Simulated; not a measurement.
# C3H8OSi: single points with varied inputs, part 2 of 2

Gaussian basis; the settings change from run to run. The steps go on from the part before.

## (6) BLYP/cc-pVTZ-DK

in.yaml reads:

```yaml
crystal:
  periodic: [false, false, false]
  atoms:
    - {symbol: O, position_ang: [-2.267767, -0.684329, 0.049660]}
    - {symbol: C, position_ang: [-1.287126, 0.148380, -0.539927]}
    - {symbol: C, position_ang: [0.102412, -0.401197, -0.402034]}
    - {symbol: C, position_ang: [0.767205, -0.303007, 0.992046]}
    - {symbol: Si, position_ang: [1.605010, 0.678533, -0.330253]}
    - {symbol: H, position_ang: [-1.978522, -0.884098, 0.944596]}
    - {symbol: H, position_ang: [-1.562033, 0.230885, -1.593552]}
    - {symbol: H, position_ang: [-1.333582, 1.160958, -0.110320]}
    - {symbol: H, position_ang: [0.231570, -1.369270, -0.882057]}
    - {symbol: H, position_ang: [1.226506, -1.202596, 1.387378]}
    - {symbol: H, position_ang: [0.209048, 0.250872, 1.743714]}
    - {symbol: H, position_ang: [2.872482, 0.193674, -0.913792]}
    - {symbol: H, position_ang: [1.435297, 2.146599, -0.330659]}
basis:
  gaussian: {orbitals: cc-pVTZ-DK}
hamiltonian: {xc: {name: BLYP}}
```

Launch:

```bash
$ dft run in.yaml --threads 4 --pin off --events-out ev --progress --plain --max-ram 10444MiB
```

Output:

```text
Functional definition: BLYP
  name "BLYP"
  cite "Becke, Phys. Rev. A 38, 3098 (1988) doi:10.1103/PhysRevA.38.3098"
  cite "Lee, Yang & Parr, Phys. Rev. B 37, 785 (1988) doi:10.1103/PhysRevB.37.785"
  parameter beta = 0.0042
  parameter a = 0.04918
  parameter b = 0.132
  parameter c = 0.2533
  parameter d = 0.349
  exchange = b88_x(beta = beta)
  correlation = lyp_c(a = a, b = b, c = c, d = d)
1411 factors; their error is unknown
mean field evaluation 1: about -13165.4157 eV, gradient 9.0e1 eV
mean field evaluation 2: about -13030.5622 eV, gradient 2.2e2 eV
mean field evaluation 4: about -13182.9059 eV, gradient 2.3e1 eV
mean field evaluation 8: about -13183.9493 eV, gradient 4.1e-1 eV
mean field evaluation 16: about -13183.8944 eV, gradient 5.8e-4 eV
mean field -13183.89443536 eV, -484.4991841348 hartree, gradient 7.0e-5 eV, S^2 0.000000; 0 other end points of the search recorded, 0 dependent functions left out
reference -13183.89480870 eV, -484.4991978547 hartree; 24, 24 occupied and 242, 242 virtual orbitals, 1411 factors
Total energy: -13183.89480870 eV, -484.4991978547 hartree
Relativity: scalar
```

Wall time 2.4 s (4 threads of Arm Neoverse V1, shared host); peak memory 0.55 GiB.

## (7) PBE/ANO-RCC-VTZP

Options: high accuracy.

in.yaml, as its differences from that of step 6:

```diff
@@ -17,3 +17,4 @@
 basis:
-  gaussian: {orbitals: cc-pVTZ-DK}
-hamiltonian: {xc: {name: BLYP}}
+  gaussian: {orbitals: ANO-RCC-VTZP}
+hamiltonian: {xc: {name: PBE}}
+accuracy: high
```

The command is unchanged.

Output:

```text
Functional definition: PBE
  name "PBE"
  cite "Perdew, Burke & Ernzerhof, Phys. Rev. Lett. 77, 3865 (1996) doi:10.1103/PhysRevLett.77.3865"
  parent pbe
  parameter kappa = 0.804
  parameter beta = 0.06672455060314922
  exchange = pbe_x(kappa = kappa, mu = beta*pi^2/3)
  correlation = pbe_c(beta = beta)
5114 factors; integrals over basis functions are off by at most 3.6e-9 eV
mean field evaluation 1: about -13158.5008 eV, gradient 8.7e1 eV
mean field evaluation 2: about -13023.6420 eV, gradient 2.1e2 eV
mean field evaluation 4: about -13175.0185 eV, gradient 2.2e1 eV
mean field evaluation 8: about -13176.0393 eV, gradient 7.4e-1 eV
mean field evaluation 16: about -13176.0350 eV, gradient 3.4e-4 eV
mean field -13176.03496594 eV, -484.2103539609 hartree, gradient 4.0e-8 eV, S^2 0.000000; 0 other end points of the search recorded, 0 dependent functions left out
reference -13176.03497308 eV, -484.2103542235 hartree; 24, 24 occupied and 242, 242 virtual orbitals, 5114 factors
Total energy: -13176.03497308 eV, -484.2103542235 hartree
Relativity: scalar
```

Run time: 85 s. Hardware: 4 threads of Arm Neoverse V1, shared host; peak memory 2.5 GiB.

## (8) HF/6-31++G**

This run has density fitting with def2-universal-jkfit, high accuracy.

in.yaml, as its differences from that of step 7:

```diff
@@ -17,4 +17,5 @@
 basis:
-  gaussian: {orbitals: ANO-RCC-VTZP}
-hamiltonian: {xc: {name: PBE}}
+  gaussian: {orbitals: "6-31++G**", fitting: {mean_field: def2-universal-jkfit}}
+hamiltonian: {xc: {name: HF}}
 accuracy: high
+output: {forces: true}
```

Launched as before.

Output (excerpt; [...] marks lines left out):

```text
Functional definition: HF
  name "HF"
  cite "Fock, Z. Phys. 61, 126 (1930) doi:10.1007/BF01340294"
  parent pbe
[...]
574 factors; integrals over basis functions are off by at most 3.3e-1 eV
[...]
mean field -13115.79616024 eV, -481.9966186829 hartree, gradient 1.9e-8 eV, S^2 0.000000; 0 other end points of the search recorded, 0 dependent functions left out
[...]
reference -13115.79616024 eV, -481.9966186829 hartree; 24, 24 occupied and 123, 123 virtual orbitals, 574 factors
Total energy: -13115.79616024 eV, -481.9966186829 hartree
Atom 0 at    -2.267767    -0.684329     0.049660 Å, force     0.676635     0.085014     0.907153 eV/Å
Atom 1 at    -1.287126     0.148380    -0.539927 Å, force    -0.531034     0.280031    -0.310326 eV/Å
Atom 2 at     0.102412    -0.401197    -0.402034 Å, force     0.165120    -0.287725    -0.327813 eV/Å
Atom 3 at     0.767205    -0.303007     0.992046 Å, force     0.172631    -0.035422     0.502072 eV/Å
Atom 4 at     1.605010     0.678533    -0.330253 Å, force     0.237324     0.165908    -0.119194 eV/Å
Atom 5 at    -1.978522    -0.884098     0.944596 Å, force    -0.462656     0.109832    -0.896383 eV/Å
Atom 6 at    -1.562033     0.230885    -1.593552 Å, force     0.067592    -0.032124     0.337552 eV/Å
Atom 7 at    -1.333582     1.160958    -0.110320 Å, force    -0.090770    -0.389174    -0.101930 eV/Å
Atom 8 at     0.231570    -1.369270    -0.882057 Å, force    -0.075528     0.208157     0.155920 eV/Å
Atom 9 at     1.226506    -1.202596     1.387378 Å, force    -0.157767     0.174379    -0.063305 eV/Å
Atom 10 at     0.209048     0.250872     1.743714 Å, force     0.107318    -0.184280    -0.132704 eV/Å
Atom 11 at     2.872482     0.193674    -0.913792 Å, force    -0.181999     0.115257     0.071942 eV/Å
Atom 12 at     1.435297     2.146599    -0.330659 Å, force     0.073134    -0.209853    -0.022983 eV/Å
Dipole moment:     0.449874     0.147670     0.118545 e Å
```

Run time: 0.55 s. Hardware: 4 threads of Arm Neoverse V1, shared host; peak memory 0.55 GiB.

Largest force 1.135 eV/Å, dipole 2.34 D.

## (9) wB97/aug-cc-pVDZ

This run has atoms shaken by 0.08 Å, relativity set to scalar.

in.yaml reads:

```yaml
crystal:
  periodic: [false, false, false]
  atoms:
    - {symbol: O, position_ang: [-2.221725, -0.614657, 0.054277]}
    - {symbol: C, position_ang: [-1.282778, 0.097962, -0.575587]}
    - {symbol: C, position_ang: [-0.052009, -0.421713, -0.456739]}
    - {symbol: C, position_ang: [0.750882, -0.348483, 0.987363]}
    - {symbol: Si, position_ang: [1.661204, 0.616190, -0.333549]}
    - {symbol: H, position_ang: [-1.954927, -0.961027, 0.993544]}
    - {symbol: H, position_ang: [-1.748579, 0.278093, -1.327764]}
    - {symbol: H, position_ang: [-1.280773, 1.173503, -0.149161]}
    - {symbol: H, position_ang: [0.188959, -1.403315, -0.916352]}
    - {symbol: H, position_ang: [1.322466, -1.283665, 1.449024]}
    - {symbol: H, position_ang: [0.158759, 0.348821, 1.735603]}
    - {symbol: H, position_ang: [2.824040, 0.066622, -0.903381]}
    - {symbol: H, position_ang: [1.400550, 2.053179, -0.283472]}
basis:
  gaussian: {orbitals: aug-cc-pVDZ}
hamiltonian: {xc: {name: wB97}, pseudopotentials: {relativity: scalar}}
output: {forces: true}
```

Same command.

Output (excerpt; [...] marks lines left out):

```text
Functional definition: wB97
  name "wB97"
  cite "Chai & Head-Gordon, J. Chem. Phys. 128, 084106 (2008) doi:10.1063/1.2834918"
  cite "Becke, J. Chem. Phys. 107, 8554 (1997) doi:10.1063/1.475007"
[...]
  # The coefficients of nought are those of the uniform gas.
[...]
      + integral(e_c_pw_opposite_spin*poly(b97_u_opposite, 1, cos1, cos2, cos3, cos4))
1712 factors; their error is unknown
970 factors; integrals over basis functions are off by at most 4.5e-6 eV
[...]
mean field -13178.56797367 eV, -484.3034402782 hartree, gradient 2.5e-5 eV, S^2 0.000000; 0 other end points of the search recorded, 0 dependent functions left out
[...]
reference -13178.56794748 eV, -484.3034393157 hartree; 24, 24 occupied and 167, 167 virtual orbitals, 1712 factors
Total energy: -13178.56794748 eV, -484.3034393157 hartree
Relativity: scalar
[...]
Atom 3 at     0.750882    -0.348483     0.987363 Å, force    -0.803135     0.127543     0.790765 eV/Å
Atom 4 at     1.661204     0.616190    -0.333549 Å, force    -3.540177    -0.609546     0.664638 eV/Å
Atom 5 at    -1.954927    -0.961027     0.993544 Å, force    -0.406750     1.219789    -2.795498 eV/Å
Atom 6 at    -1.748579     0.278093    -1.327764 Å, force    -4.508833     1.972801   -11.287427 eV/Å
Atom 7 at    -1.280773     1.173503    -0.149161 Å, force     0.277117    -0.784559     0.031133 eV/Å
Atom 8 at     0.188959    -1.403315    -0.916352 Å, force    -0.458768     0.298353     0.055637 eV/Å
Atom 9 at     1.322466    -1.283665     1.449024 Å, force    -1.758644     1.841753    -0.992663 eV/Å
Atom 10 at     0.158759     0.348821     1.735603 Å, force     1.340730    -1.587258    -1.163161 eV/Å
Atom 11 at     2.824040     0.066622    -0.903381 Å, force     1.411028    -0.510927    -0.743332 eV/Å
Atom 12 at     1.400550     2.053179    -0.283472 Å, force     0.278983     0.532604    -0.102269 eV/Å
Dipole moment:     0.457845     0.065322     0.114909 e Å
```

Wall time 9 s (4 threads of Arm Neoverse V1, shared host); peak memory 0.55 GiB.

Largest force 12.314 eV/Å, dipole 2.29 D.

## (10) All runs side by side

```tsv
level	charge	multiplicity	geometry	functions	energy (eV)	time
RPBE/pcseg-2	0	1	relaxed	266	-13167.683	3.5 s
wB97/def2-SVP	0	1	relaxed	114	-13157.193	3.8 s
wB97X-V/6-31G*	0	3	shaken	95	-13149.582	16 s
revPBE0/aug-pcseg-2	0	1	relaxed	418	-13163.474	14 s
BLYP/cc-pVTZ-DK	0	1	relaxed	266	-13183.895	2.4 s
PBE/ANO-RCC-VTZP	0	1	relaxed	266	-13176.035	85 s
HF/6-31++G**	0	1	relaxed	147	-13115.796	0.55 s
wB97/aug-cc-pVDZ	0	1	shaken	191	-13178.568	9 s
```

## (11) What came out

What follows sums up all 2 parts.

```
                                         quantity                   value
                                             runs                       8
                                         quickest    HF/6-31++G**, 0.55 s
                                          slowest  PBE/ANO-RCC-VTZP, 85 s
spread of total energies, same state and geometry                 68.1 eV
                  dipole, same state and geometry          1.61 to 2.34 D
```

Run time spans a factor of 155, from HF/6-31++G** to PBE/ANO-RCC-VTZP. The jobs differ in tasks and options as well as level. The totals spread over 68 eV; they can't be compared across methods or bases. Some of these runs are scalar-relativistic and others not, which shifts the totals of all-electron atoms past neon by several eV an atom and more; core potentials, where a basis has them, take the core out of the total altogether. At the PBE0-D4/def2-TZVP geometry and in the same state, the sound runs without point charges leave forces up to 1.13 eV/Å (HF/6-31++G**), against 12.3 eV/Å where the atoms were moved. At that geometry and state the dipole changes by 46 % between the lowest and highest value.
